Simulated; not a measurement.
**Ionisation of In⁺: one atom, several choices of functional**

Aim: the ionisation energy of In⁺ ([Kr] 4d10 5s2) to In²⁺ ([Kr] 4d10 5s1) for each choice of functional, and which comes nearest the tabulated value.

The numbers are computed with a radial shooting solver on a logarithmic mesh, Libxc functionals (Dirac Kohn-Sham, spin-unpolarised, spherical densities, finite nucleus), except any that are marked as measured or tabulated.

### Step 1. The atom as given

| Item | Value |
| --- | --- |
| element | indium (Z = 49) |
| charge | +1 |
| electrons | 48 |
| configuration | [Kr] 4d10 5s2 |
| ion | In²⁺, [Kr] 4d10 5s1 |
| choices | OLYP; Wu-Cohen GGA; RPBE; PBE; B86b exchange with PBE correlation; revPBE; BLYP; HCTH/407; BP86; LDA (Slater exchange, Perdew-Zunger correlation); SOGGA |

The outer shells:

In⁺
```
[Kr] core
4d [↑↓][↑↓][↑↓][↑↓][↑↓]
5s [↑↓]
```

In²⁺
```
[Kr] core
4d [↑↓][↑↓][↑↓][↑↓][↑↓]
5s [↑ ]
```

### Step 2. OLYP: In⁺

Settings of this run:

```text
Z 49
configuration [Kr] 4d10 5s2
relativity Dirac
functional optx,lyp
spin unpolarised
j_filling energy
nucleus finite rms 4.6156 fm
c 137.035999084
```

### Step 3. OLYP: In²⁺

Settings, as their differences from step 2:

```diff
@@ -1,3 +1,3 @@
 Z 49
-configuration [Kr] 4d10 5s2
+configuration [Kr] 4d10 5s1
 relativity Dirac
```

### Step 4. Wu-Cohen GGA: In⁺

Settings of this run:

```text
Z 49
configuration [Kr] 4d10 5s2
relativity Dirac
functional wc,pbe
spin unpolarised
j_filling energy
nucleus finite rms 4.6156 fm
c 137.035999084
```

### Step 5. Wu-Cohen GGA: In²⁺

Settings, as their differences from step 4:

```diff
@@ -1,3 +1,3 @@
 Z 49
-configuration [Kr] 4d10 5s2
+configuration [Kr] 4d10 5s1
 relativity Dirac
```

### Step 6. RPBE: In⁺

Settings of this run:

```text
Z 49
configuration [Kr] 4d10 5s2
relativity Dirac
functional rpbe,pbe
spin unpolarised
j_filling energy
nucleus finite rms 4.6156 fm
c 137.035999084
```

### Step 7. RPBE: In²⁺

Settings, as their differences from step 6:

```diff
@@ -1,3 +1,3 @@
 Z 49
-configuration [Kr] 4d10 5s2
+configuration [Kr] 4d10 5s1
 relativity Dirac
```

### Step 8. PBE: In⁺

Settings of this run:

```text
Z 49
configuration [Kr] 4d10 5s2
relativity Dirac
functional pbe,pbe
spin unpolarised
j_filling energy
nucleus finite rms 4.6156 fm
c 137.035999084
```

### Step 9. PBE: In²⁺

Settings, as their differences from step 8:

```diff
@@ -1,3 +1,3 @@
 Z 49
-configuration [Kr] 4d10 5s2
+configuration [Kr] 4d10 5s1
 relativity Dirac
```

### Step 10. B86b exchange with PBE correlation: In⁺

Settings of this run:

```text
Z 49
configuration [Kr] 4d10 5s2
relativity Dirac
functional b86_mgc,pbe
spin unpolarised
j_filling energy
nucleus finite rms 4.6156 fm
c 137.035999084
```

### Step 11. B86b exchange with PBE correlation: In²⁺

Settings, as their differences from step 10:

```diff
@@ -1,3 +1,3 @@
 Z 49
-configuration [Kr] 4d10 5s2
+configuration [Kr] 4d10 5s1
 relativity Dirac
```

### Step 12. revPBE: In⁺

Settings of this run:

```text
Z 49
configuration [Kr] 4d10 5s2
relativity Dirac
functional pbe_r,pbe
spin unpolarised
j_filling energy
nucleus finite rms 4.6156 fm
c 137.035999084
```

### Step 13. revPBE: In²⁺

Settings, as their differences from step 12:

```diff
@@ -1,3 +1,3 @@
 Z 49
-configuration [Kr] 4d10 5s2
+configuration [Kr] 4d10 5s1
 relativity Dirac
```

### Step 14. BLYP: In⁺

Settings of this run:

```text
Z 49
configuration [Kr] 4d10 5s2
relativity Dirac
functional b88,lyp
spin unpolarised
j_filling energy
nucleus finite rms 4.6156 fm
c 137.035999084
```

### Step 15. BLYP: In²⁺

Settings, as their differences from step 14:

```diff
@@ -1,3 +1,3 @@
 Z 49
-configuration [Kr] 4d10 5s2
+configuration [Kr] 4d10 5s1
 relativity Dirac
```

### Step 16. HCTH/407: In⁺

Settings of this run:

```text
Z 49
configuration [Kr] 4d10 5s2
relativity Dirac
functional hcth_407
spin unpolarised
j_filling energy
nucleus finite rms 4.6156 fm
c 137.035999084
```

### Step 17. HCTH/407: In²⁺

Settings, as their differences from step 16:

```diff
@@ -1,3 +1,3 @@
 Z 49
-configuration [Kr] 4d10 5s2
+configuration [Kr] 4d10 5s1
 relativity Dirac
```

### Step 18. BP86: In⁺

Settings of this run:

```text
Z 49
configuration [Kr] 4d10 5s2
relativity Dirac
functional b88,p86
spin unpolarised
j_filling energy
nucleus finite rms 4.6156 fm
c 137.035999084
```

### Step 19. BP86: In²⁺

Settings, as their differences from step 18:

```diff
@@ -1,3 +1,3 @@
 Z 49
-configuration [Kr] 4d10 5s2
+configuration [Kr] 4d10 5s1
 relativity Dirac
```

### Step 20. LDA (Slater exchange, Perdew-Zunger correlation): In⁺

Settings of this run:

```text
Z 49
configuration [Kr] 4d10 5s2
relativity Dirac
functional lda,pz
spin unpolarised
j_filling energy
nucleus finite rms 4.6156 fm
c 137.035999084
```

### Step 21. LDA (Slater exchange, Perdew-Zunger correlation): In²⁺

Settings, as their differences from step 20:

```diff
@@ -1,3 +1,3 @@
 Z 49
-configuration [Kr] 4d10 5s2
+configuration [Kr] 4d10 5s1
 relativity Dirac
```

### Step 22. SOGGA: In⁺

Settings of this run:

```text
Z 49
configuration [Kr] 4d10 5s2
relativity Dirac
functional sogga,pbe
spin unpolarised
j_filling energy
nucleus finite rms 4.6156 fm
c 137.035999084
```

### Step 23. SOGGA: In²⁺

Settings, as their differences from step 22:

```diff
@@ -1,3 +1,3 @@
 Z 49
-configuration [Kr] 4d10 5s2
+configuration [Kr] 4d10 5s1
 relativity Dirac
```

What does the calculation give? Wanted: for each run, functional; E(In⁺); Δ-SCF; −ε(HOMO); <r> HOMO; error.

**Answer**, as computed:

```csv
functional,E(In⁺) (hartree),Δ-SCF (eV),−ε(HOMO) (eV),<r> HOMO (bohr),error (eV)
OLYP,-5885.21458,18.841,14.560,2.495,-0.03
Wu-Cohen GGA,-5882.14193,19.297,15.008,2.465,+0.43
RPBE,-5883.20023,19.056,14.774,2.491,+0.19
PBE,-5882.87470,19.235,14.923,2.483,+0.36
B86b exchange with PBE correlation,-5883.56481,19.272,14.958,2.480,+0.40
revPBE,-5883.10894,19.085,14.802,2.485,+0.21
BLYP,-5883.49003,19.322,14.951,2.487,+0.45
HCTH/407,-5886.63888,19.193,14.916,2.489,+0.32
BP86,-5883.96000,19.440,15.134,2.471,+0.57
"LDA (Slater exchange, Perdew-Zunger correlation)",-5877.67386,19.660,15.305,2.465,+0.79
SOGGA,-5879.83492,19.130,14.843,2.474,+0.26
```

**Reading.** The NIST Atomic Spectra Database lists 18.870 eV (measured). The smallest miss is that of OLYP (-0.03 eV), the largest that of LDA (Slater exchange, Perdew-Zunger correlation) (+0.79 eV). The ionisation energies span 0.82 eV, the total energies of In⁺ 244 eV: most of the change in the total cancels in the difference. Spin polarisation and multiplet splitting are left out, so open shells lie too high by an amount that depends on their filling.

**Sources of the measured values.**

NIST Atomic Spectra Database reports: ionisation energy of In⁺ 18.8704 eV.

Run times: 22 timed runs behind this needed 0.15 to 0.2 s of wall time each (median 0.16 s), on one thread (processor not recorded).
